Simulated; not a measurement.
# ZrHO+ (triplet): one geometry, many settings

What do other methods and options give for ZrHO+ (triplet) at this geometry, and how long do they take?

Program: an electronic-structure code, Gaussian basis. Level of theory: the settings change from run to run. These are calculated values, not measurements.

14 further runs of the same task are left out: 2 for a known fault of the program, 4 that didn't finish, 8 set aside as unsound or not needed. Runs told in other sessions of the task aren't counted.

### 1 The system

The geometry is a PBE0/def2-TZVP stationary point (not a proven minimum) of the parent state, kept for this charge and spin. No spin-orbit coupling is included. Elements past krypton take def2 core potentials.

3 atoms, charge 1, spin multiplicity 3.

Atoms are counted from 1 here; the program's logs count them from 0.

Bond lengths: Zr1–O2 1.720 Å, Zr1–H3 1.858 Å. Angles: O2–Zr1–H3 103.4°.

### 2 CISD/def2-SVP

File in.yaml:

```yaml
crystal:
  periodic: [false, false, false]
  atoms:
    - {symbol: Zr, position_ang: [0.000000, -0.035300, 0.248333]}
    - {symbol: O, position_ang: [0.000000, 0.091937, -1.467045]}
    - {symbol: H, position_ang: [0.000000, 1.735473, 0.811435]}
basis:
  gaussian: {orbitals: def2-SVP}
total_charge: 1
magnetization: {spin_polarized: false, initial_magnetization: 2}
correlation: {active_space: {ras: {orbitals: [4, 2, 39], electrons: 10, max_holes: 2, max_particles: 2}, fixed_orbitals: true}}
accuracy: high
```

The run is started by

```bash
$ dft run in.yaml --threads 1 --pin off --events-out ev --progress --plain --max-ram 2393MiB
```

The log of the run:

```text
Functional definition: HF
  name "HF"
  cite "Fock, Z. Phys. 61, 126 (1930) doi:10.1007/BF01340294"
  parent pbe
  exchange = exact_x
  correlation = 0
1017 factors; integrals over basis functions are off by at most 3.4e-9 eV
mean field evaluation 1: about -3286.1733 eV, gradient 9.5e1 eV
mean field evaluation 2: about -3286.2703 eV, gradient 9.4e1 eV
mean field evaluation 4: about -3303.3192 eV, gradient 3.8e1 eV
mean field evaluation 8: about -3307.2075 eV, gradient 7.3e-1 eV
mean field evaluation 16: about -3307.3133 eV, gradient 1.2e-2 eV
mean field evaluation 32: about -3307.6375 eV, gradient 1.9e-2 eV
mean field evaluation 64: about -3307.4282 eV, gradient 2.5e-1 eV
mean field evaluation 96: about -3307.4479 eV, gradient 1.1e-7 eV
mean field evaluation 128: about -3307.4572 eV, gradient 6.6e-2 eV
mean field evaluation 160: about -3307.4564 eV, gradient 4.9e-1 eV
mean field evaluation 192: about -3307.4319 eV, gradient 3.0e0 eV
mean field evaluation 224: about -3307.5637 eV, gradient 7.3e-1 eV
mean field evaluation 256: about -3307.2900 eV, gradient 1.3e0 eV
mean field evaluation 288: about -3307.4469 eV, gradient 3.2e-2 eV
mean field evaluation 320: about -3298.2639 eV, gradient 2.0e1 eV
mean field evaluation 352: about -3307.4149 eV, gradient 6.4e-1 eV
mean field evaluation 384: about -3307.4570 eV, gradient 1.9e-1 eV
mean field evaluation 416: about -3306.1098 eV, gradient 1.6e-1 eV
mean field evaluation 448: about -3306.2276 eV, gradient 1.1e0 eV
mean field -3307.63750650 eV, -121.5534363668 hartree, gradient 1.5e-8 eV, S^2 2.000000; 17 other end points of the search recorded, 0 dependent functions left out
reference -3307.63750650 eV, -121.5534363668 hartree; 11, 9 occupied and 39, 41 virtual orbitals, 1017 factors
state -3314.35468203 eV, -121.8002880141 hartree
Total energy: -3314.35468203 eV, -121.8002880141 hartree
```

It took 11 s on 1 thread of Arm Neoverse V1, shared host.

From the report: 109,174 determinants.

### 3 CCSD(T)/def2-SVP

Edit in.yaml of step 2 so:

```diff
@@ -10,3 +10,4 @@
 magnetization: {spin_polarized: false, initial_magnetization: 2}
-correlation: {active_space: {ras: {orbitals: [4, 2, 39], electrons: 10, max_holes: 2, max_particles: 2}, fixed_orbitals: true}}
-accuracy: high
+hamiltonian: {xc: {name: B3LYP}}
+correlation: {method: ccsd_t, electrons: outside_noble_gas}
+scf: {lower_state_search: off}
```

Launched as before.

The log of the run:

```text
Functional definition: B3LYP
  name "B3LYP"
  cite "Stephens, Devlin, Chabalowski & Frisch, J. Phys. Chem. 98, 11623 (1994) doi:10.1021/j100096a001"
  cite "Becke, Phys. Rev. A 38, 3098 (1988) doi:10.1103/PhysRevA.38.3098"
  cite "Lee, Yang & Parr, Phys. Rev. B 37, 785 (1988) doi:10.1103/PhysRevB.37.785"
  cite "Vosko, Wilk & Nusair, Can. J. Phys. 58, 1200 (1980) doi:10.1139/p80-159"
  parameter a0 = 0.2
  parameter ax = 0.72
  parameter ac = 0.81
  exchange = (1 - a0 - ax)*slater_x + ax*b88_x + a0*exact_x
  correlation = (1 - ac)*vwn_rpa_c + ac*lyp_c
these checks for a lower state are left out or cut short: stability, starts, cluster_reference, orbital_swaps, neighbouring_geometries, increment
509 factors; integrals over basis functions are off by at most 9.0e-4 eV
mean field evaluation 1: about -3300.5311 eV, gradient 1.2e2 eV
mean field evaluation 2: about -3300.6112 eV, gradient 1.2e2 eV
mean field evaluation 4: about -3327.2826 eV, gradient 3.5e1 eV
mean field evaluation 8: about -3331.4898 eV, gradient 3.2e0 eV
mean field evaluation 16: about -3331.5954 eV, gradient 3.3e-1 eV
mean field -3331.59626358 eV, -122.4339044495 hartree, gradient 1.4e-6 eV, S^2 2.000000; 0 other end points of the search recorded, 0 dependent functions left out
5 core orbitals not correlated: weight in the atoms' cores, before any rotation towards them, 0.896 or more for the frozen orbitals, at most 0.095 for the correlated occupied ones
reference -3306.95259416 eV, -121.5282663025 hartree; 6, 4 occupied and 39, 41 virtual orbitals, 509 factors
second order -8.88673148 eV of doubles, -0.56498898 eV of singles
cycle   1  -6.44591254 eV  change     2.9e0 eV  update   3.0e-1
cycle   2  -7.67098071 eV  change    -1.2e0 eV  update   2.3e-1
cycle   3  -7.74984992 eV  change   -7.9e-2 eV  update   2.3e-2
cycle   4  -7.74823877 eV  change    1.6e-3 eV  update   1.0e-2
cycle   5  -7.75483816 eV  change   -6.6e-3 eV  update   5.1e-3
cycle   6  -7.76350077 eV  change   -8.7e-3 eV  update   3.6e-3
cycle   7  -7.75931948 eV  change    4.2e-3 eV  update   1.8e-3
cycle   8  -7.75891367 eV  change    4.1e-4 eV  update   1.5e-3
cycle   9  -7.76228967 eV  change   -3.4e-3 eV  update   1.1e-3
cycle  10  -7.76219567 eV  change    9.4e-5 eV  update   5.0e-4
cycle  11  -7.76199196 eV  change    2.0e-4 eV  update   2.0e-4
cycle  12  -7.76203691 eV  change   -4.5e-5 eV  update   1.1e-4
cycle  13  -7.76211359 eV  change   -7.7e-5 eV  update   4.9e-5
cycle  14  -7.76207264 eV  change    4.1e-5 eV  update   2.8e-5
cycle  15  -7.76209293 eV  change   -2.0e-5 eV  update   1.6e-5
cycle  16  -7.76210781 eV  change   -1.5e-5 eV  update   8.9e-6
cycle  17  -7.76210507 eV  change    2.7e-6 eV  update   5.2e-6
perturbative correction -0.60628558 eV, -0.0222805841 hartree
Total energy: -3315.32098481 eV, -121.8357989866 hartree
Checks for a lower state left out: stability, starts, cluster_reference, orbital_swaps, neighbouring_geometries, increment
```

Wall time 3.1 s (1 thread of Arm Neoverse V1, shared host).

From the report: correlation -8.3684 eV; T1 0.024; largest double amplitude 0.06. The orbitals are Kohn-Sham ones, so correlation energy and T1 don't compare with those on Hartree-Fock orbitals.

### 4 BCCD(T) on ROHF/def2-SVP

Edit in.yaml of step 3 so:

```diff
@@ -10,4 +10,2 @@
 magnetization: {spin_polarized: false, initial_magnetization: 2}
-hamiltonian: {xc: {name: B3LYP}}
-correlation: {method: ccsd_t, electrons: outside_noble_gas}
-scf: {lower_state_search: off}
+correlation: {method: bccd_t, electrons: outside_noble_gas}
```

Launched as before.

The log of the run:

```text
Functional definition: HF
  name "HF"
  cite "Fock, Z. Phys. 61, 126 (1930) doi:10.1007/BF01340294"
  parent pbe
  exchange = exact_x
  correlation = 0
509 factors; integrals over basis functions are off by at most 9.0e-4 eV
mean field evaluation 1: about -3286.1789 eV, gradient 9.5e1 eV
mean field evaluation 2: about -3286.2713 eV, gradient 9.4e1 eV
mean field evaluation 4: about -3303.3187 eV, gradient 3.8e1 eV
mean field evaluation 8: about -3307.2093 eV, gradient 7.3e-1 eV
mean field evaluation 16: about -3307.3132 eV, gradient 1.2e-2 eV
mean field evaluation 32: about -3307.6374 eV, gradient 8.4e-6 eV
mean field evaluation 64: about -3306.1103 eV, gradient 1.0e-1 eV
mean field evaluation 96: about -3307.6198 eV, gradient 4.9e-1 eV
mean field evaluation 128: about -3301.2402 eV, gradient 4.2e1 eV
mean field evaluation 160: about -3307.4492 eV, gradient 4.7e-1 eV
mean field evaluation 192: about -3307.2718 eV, gradient 3.5e-1 eV
mean field evaluation 224: about -3307.4571 eV, gradient 1.2e-1 eV
mean field evaluation 256: about -3298.4807 eV, gradient 3.8e1 eV
mean field evaluation 288: about -3305.2514 eV, gradient 8.0e0 eV
mean field evaluation 320: about -3307.4472 eV, gradient 2.1e-2 eV
mean field evaluation 352: about -3300.2886 eV, gradient 4.8e1 eV
mean field evaluation 384: about -3300.9902 eV, gradient 7.0e0 eV
mean field evaluation 416: about -3307.4089 eV, gradient 6.6e-1 eV
mean field evaluation 448: about -3298.5666 eV, gradient 4.2e1 eV
mean field evaluation 480: about -3307.2680 eV, gradient 2.9e-3 eV
mean field evaluation 512: about -3307.4478 eV, gradient 6.2e-4 eV
mean field evaluation 544: about -3307.4191 eV, gradient 5.8e-2 eV
mean field evaluation 576: about -3305.8472 eV, gradient 8.7e0 eV
mean field evaluation 608: about -3307.3319 eV, gradient 6.1e-1 eV
mean field evaluation 640: about -3303.3651 eV, gradient 8.1e0 eV
mean field evaluation 672: about -3305.7768 eV, gradient 8.3e0 eV
mean field evaluation 704: about -3304.7324 eV, gradient 1.2e1 eV
mean field evaluation 736: about -3306.4206 eV, gradient 1.7e0 eV
mean field evaluation 768: about -3304.8702 eV, gradient 1.1e1 eV
mean field evaluation 800: about -3304.3831 eV, gradient 5.0e0 eV
mean field evaluation 832: about -3301.0081 eV, gradient 4.9e1 eV
mean field evaluation 864: about -3307.4260 eV, gradient 6.9e-2 eV
mean field evaluation 896: about -3307.4478 eV, gradient 6.9e-4 eV
mean field evaluation 928: about -3307.4202 eV, gradient 9.7e-2 eV
mean field evaluation 960: about -3307.4478 eV, gradient 1.3e-3 eV
mean field evaluation 992: about -3307.3554 eV, gradient 3.2e-1 eV
mean field evaluation 1024: about -3303.5513 eV, gradient 1.1e1 eV
mean field evaluation 1056: about -3303.0889 eV, gradient 1.1e1 eV
mean field evaluation 1088: about -3307.4521 eV, gradient 4.9e-2 eV
mean field evaluation 1120: about -3307.4572 eV, gradient 4.8e-3 eV
mean field evaluation 1152: about -3300.0043 eV, gradient 3.0e0 eV
mean field evaluation 1184: about -3303.7203 eV, gradient 5.7e0 eV
mean field evaluation 1216: about -3304.2059 eV, gradient 3.2e0 eV
mean field evaluation 1248: about -3303.9120 eV, gradient 8.0e-3 eV
mean field evaluation 1280: about -3307.0270 eV, gradient 3.9e0 eV
mean field evaluation 1312: about -3307.4304 eV, gradient 1.9e-1 eV
mean field evaluation 1344: about -3307.3841 eV, gradient 1.0e-3 eV
mean field evaluation 1376: about -3307.4172 eV, gradient 5.8e-2 eV
mean field evaluation 1408: about -3307.4563 eV, gradient 2.3e-2 eV
mean field evaluation 1440: about -3307.1841 eV, gradient 9.5e-1 eV
mean field evaluation 1472: about -3304.4014 eV, gradient 2.9e1 eV
mean field evaluation 1504: about -3307.4142 eV, gradient 1.8e0 eV
mean field evaluation 1536: about -3307.4427 eV, gradient 1.5e-1 eV
mean field evaluation 1568: about -3306.6015 eV, gradient 1.5e0 eV
mean field evaluation 1600: about -3307.6374 eV, gradient 5.0e-4 eV
mean field evaluation 1632: about -3303.7376 eV, gradient 2.2e0 eV
mean field evaluation 1664: about -3306.1409 eV, gradient 7.8e-1 eV
mean field evaluation 1696: about -3299.6825 eV, gradient 6.7e0 eV
mean field evaluation 1728: about -3303.3317 eV, gradient 9.4e0 eV
mean field evaluation 1760: about -3307.2923 eV, gradient 2.1e0 eV
mean field evaluation 1792: about -3307.4095 eV, gradient 1.5e-1 eV
mean field evaluation 1824: about -3307.2672 eV, gradient 8.9e-2 eV
mean field evaluation 1856: about -3307.4572 eV, gradient 2.1e-4 eV
mean field evaluation 1888: about -3307.3777 eV, gradient 5.2e-1 eV
mean field evaluation 1920: about -3304.3804 eV, gradient 1.1e1 eV
mean field evaluation 1952: about -3306.4387 eV, gradient 1.4e0 eV
mean field evaluation 1984: about -3306.4485 eV, gradient 1.6e-1 eV
mean field evaluation 2016: about -3306.0424 eV, gradient 7.3e-3 eV
mean field evaluation 2048: about -3302.1244 eV, gradient 1.7e1 eV
mean field evaluation 2080: about -3302.8204 eV, gradient 1.4e1 eV
mean field -3307.63740794 eV, -121.5534327445 hartree, gradient 1.3e-6 eV, S^2 2.000000; 22 other end points of the search recorded, 0 dependent functions left out
mean field evaluation 2112: about -3305.9543 eV, gradient 1.2e1 eV
mean field evaluation 2144: about -3302.1727 eV, gradient 2.9e1 eV
mean field evaluation 2176: about -3305.8000 eV, gradient 8.1e0 eV
mean field evaluation 2208: about -3307.5250 eV, gradient 6.5e-1 eV
mean field evaluation 2240: about -3307.6250 eV, gradient 3.4e-2 eV
mean field evaluation 2272: about -3307.5329 eV, gradient 8.3e-1 eV
mean field evaluation 2304: about -3307.3214 eV, gradient 8.4e0 eV
mean field evaluation 2336: about -3299.6821 eV, gradient 1.5e1 eV
mean field evaluation 2368: about -3307.5886 eV, gradient 5.4e-1 eV
mean field evaluation 2400: about -3307.6269 eV, gradient 8.0e-2 eV
determinant -3307.63740794 eV, -121.5534327445 hartree, with singles and doubles -3314.84404991 eV, -121.8182719523 hartree
determinant -3307.45720595 eV, -121.5468104435 hartree, with singles and doubles -3313.76721161 eV, -121.7786988744 hartree
determinant -3307.44784418 eV, -121.5464664050 hartree, with singles and doubles -3313.66952792 eV, -121.7751090650 hartree
determinant -3307.38410728 eV, -121.5441241172 hartree, with singles and doubles -3313.50089578 eV, -121.7689119485 hartree
determinant -3307.36584331 eV, -121.5434529285 hartree, with singles and doubles -3313.52112604 eV, -121.7696553967 hartree
determinant -3307.31316780 eV, -121.5415171391 hartree, with singles and doubles -3314.55925157 eV, -121.8078058064 hartree
determinant -3307.26800859 eV, -121.5398575689 hartree, with singles and doubles -3313.34363283 eV, -121.7631326417 hartree
determinant -3306.47265963 eV, -121.5106290338 hartree, with singles and doubles -3312.68713565 eV, -121.7390068152 hartree
determinant -3306.10970304 eV, -121.4972906252 hartree, with singles and doubles -3313.37471894 eV, -121.7642750351 hartree
determinant -3306.04242244 eV, -121.4948181088 hartree, with singles and doubles -3312.13773857 eV, -121.7188168450 hartree
determinant -3305.48318710 eV, -121.4742665889 hartree, with singles and doubles -3312.59872407 eV, -121.7357577494 hartree
determinant -3307.63740794 eV, -121.5534327445 hartree, with singles and doubles -3314.85774974 eV, -121.8187754118 hartree
determinant -3307.31316780 eV, -121.5415171391 hartree, with singles and doubles -3314.58130257 eV, -121.8086161654 hartree
5 core orbitals not correlated: weight in the atoms' cores, before any rotation towards them, 0.919 or more for the frozen orbitals, at most 0.072 for the correlated occupied ones
reference -3307.63740794 eV, -121.5534327445 hartree; 6, 4 occupied and 39, 41 virtual orbitals, 509 factors
second order -7.76688097 eV of doubles, -0.00670802 eV of singles
cycle   1  -7.04546943 eV  change    1.7e-1 eV  update   5.4e-2
cycle   2  -7.10042042 eV  change   -5.5e-2 eV  update   2.9e-2
cycle   3  -7.12615025 eV  change   -2.6e-2 eV  update   6.3e-3
cycle   4  -7.11384198 eV  change    1.2e-2 eV  update   2.4e-3
cycle   5  -7.11460226 eV  change   -7.6e-4 eV  update   1.5e-3
cycle   6  -7.11561205 eV  change   -1.0e-3 eV  update   8.3e-4
cycle   7  -7.11557984 eV  change    3.2e-5 eV  update   6.6e-4
cycle   8  -7.11543222 eV  change    1.5e-4 eV  update   3.3e-4
cycle   9  -7.11547047 eV  change   -3.8e-5 eV  update   2.4e-4
cycle  10  -7.11560117 eV  change   -1.3e-4 eV  update   1.3e-4
cycle  11  -7.11555077 eV  change    5.0e-5 eV  update   8.1e-5
cycle  12  -7.11558698 eV  change   -3.6e-5 eV  update   4.2e-5
cycle  13  -7.11560193 eV  change   -1.5e-5 eV  update   1.9e-5
cycle  14  -7.11560272 eV  change   -7.9e-7 eV  update   1.1e-5
perturbative correction -0.57635360 eV, -0.0211806042 hartree
Total energy: -3315.32936426 eV, -121.8361069255 hartree
```

Wall time 21 s (1 thread of Arm Neoverse V1, shared host).

From the report: correlation -7.6920 eV; largest double amplitude 0.06.

### 5 MP2 on ROHF/def2-SVP

Edit in.yaml of step 4 so:

```diff
@@ -10,2 +10,4 @@
 magnetization: {spin_polarized: false, initial_magnetization: 2}
-correlation: {method: bccd_t, electrons: outside_noble_gas}
+hamiltonian: {pseudopotentials: {relativity: scalar}}
+correlation: {method: mp2, electrons: outside_noble_gas}
+accuracy: high
```

Launched as before.

The log of the run:

```text
Functional definition: HF
  name "HF"
  cite "Fock, Z. Phys. 61, 126 (1930) doi:10.1007/BF01340294"
  parent pbe
  exchange = exact_x
  correlation = 0
1017 factors; integrals over basis functions are off by at most 3.4e-9 eV
mean field evaluation 1: about -3287.4958 eV, gradient 9.4e1 eV
mean field evaluation 2: about -3287.5928 eV, gradient 9.4e1 eV
mean field evaluation 4: about -3304.6491 eV, gradient 3.8e1 eV
mean field evaluation 8: about -3308.5434 eV, gradient 7.3e-1 eV
mean field evaluation 16: about -3308.6492 eV, gradient 1.2e-2 eV
mean field evaluation 32: about -3308.6492 eV, gradient 1.7e-4 eV
mean field evaluation 64: about -3308.9730 eV, gradient 1.8e-8 eV
mean field evaluation 96: about -3308.7920 eV, gradient 5.3e-4 eV
mean field evaluation 128: about -3308.5535 eV, gradient 1.8e0 eV
mean field evaluation 160: about -3308.8006 eV, gradient 1.9e-4 eV
mean field evaluation 192: about -3308.7612 eV, gradient 7.3e-1 eV
mean field evaluation 224: about -3302.5846 eV, gradient 4.2e1 eV
mean field evaluation 256: about -3306.0274 eV, gradient 7.7e0 eV
mean field evaluation 288: about -3308.7612 eV, gradient 1.9e-1 eV
mean field evaluation 320: about -3308.7920 eV, gradient 7.4e-5 eV
mean field evaluation 352: about -3307.9974 eV, gradient 7.6e0 eV
mean field evaluation 384: about -3308.4121 eV, gradient 2.9e0 eV
mean field evaluation 416: about -3308.7920 eV, gradient 7.5e-4 eV
mean field evaluation 448: about -3307.4458 eV, gradient 2.3e-3 eV
mean field evaluation 480: about -3307.5458 eV, gradient 9.3e-1 eV
mean field -3308.97301987 eV, -121.6025155777 hartree, gradient 1.3e-8 eV, S^2 2.000000; 17 other end points of the search recorded, 0 dependent functions left out
mean field evaluation 512: about -3308.8877 eV, gradient 1.6e0 eV
mean field evaluation 544: about -3308.9660 eV, gradient 5.6e-1 eV
mean field evaluation 576: about -3308.6881 eV, gradient 2.2e0 eV
mean field evaluation 608: about -3308.9594 eV, gradient 2.8e-2 eV
mean field evaluation 640: about -3308.9651 eV, gradient 8.7e-1 eV
mean field evaluation 672: about -3308.8910 eV, gradient 1.5e0 eV
mean field evaluation 704: about -3301.1391 eV, gradient 1.4e1 eV
mean field evaluation 736: about -3303.4249 eV, gradient 4.9e0 eV
mean field evaluation 768: about -3308.9515 eV, gradient 1.7e-1 eV
5 core orbitals not correlated: weight in the atoms' cores, before any rotation towards them, 0.918 or more for the frozen orbitals, at most 0.073 for the correlated occupied ones
reference -3308.97301987 eV, -121.6025155777 hartree; 6, 4 occupied and 39, 41 virtual orbitals, 1017 factors
second order -7.77289059 eV of doubles, -0.00671860 eV of singles
Total energy: -3316.75262906 eV, -121.8884109421 hartree
Relativity: scalar
```

Wall time 9 s (1 thread of Arm Neoverse V1, shared host).

(Part 1 of 2 ends here.)
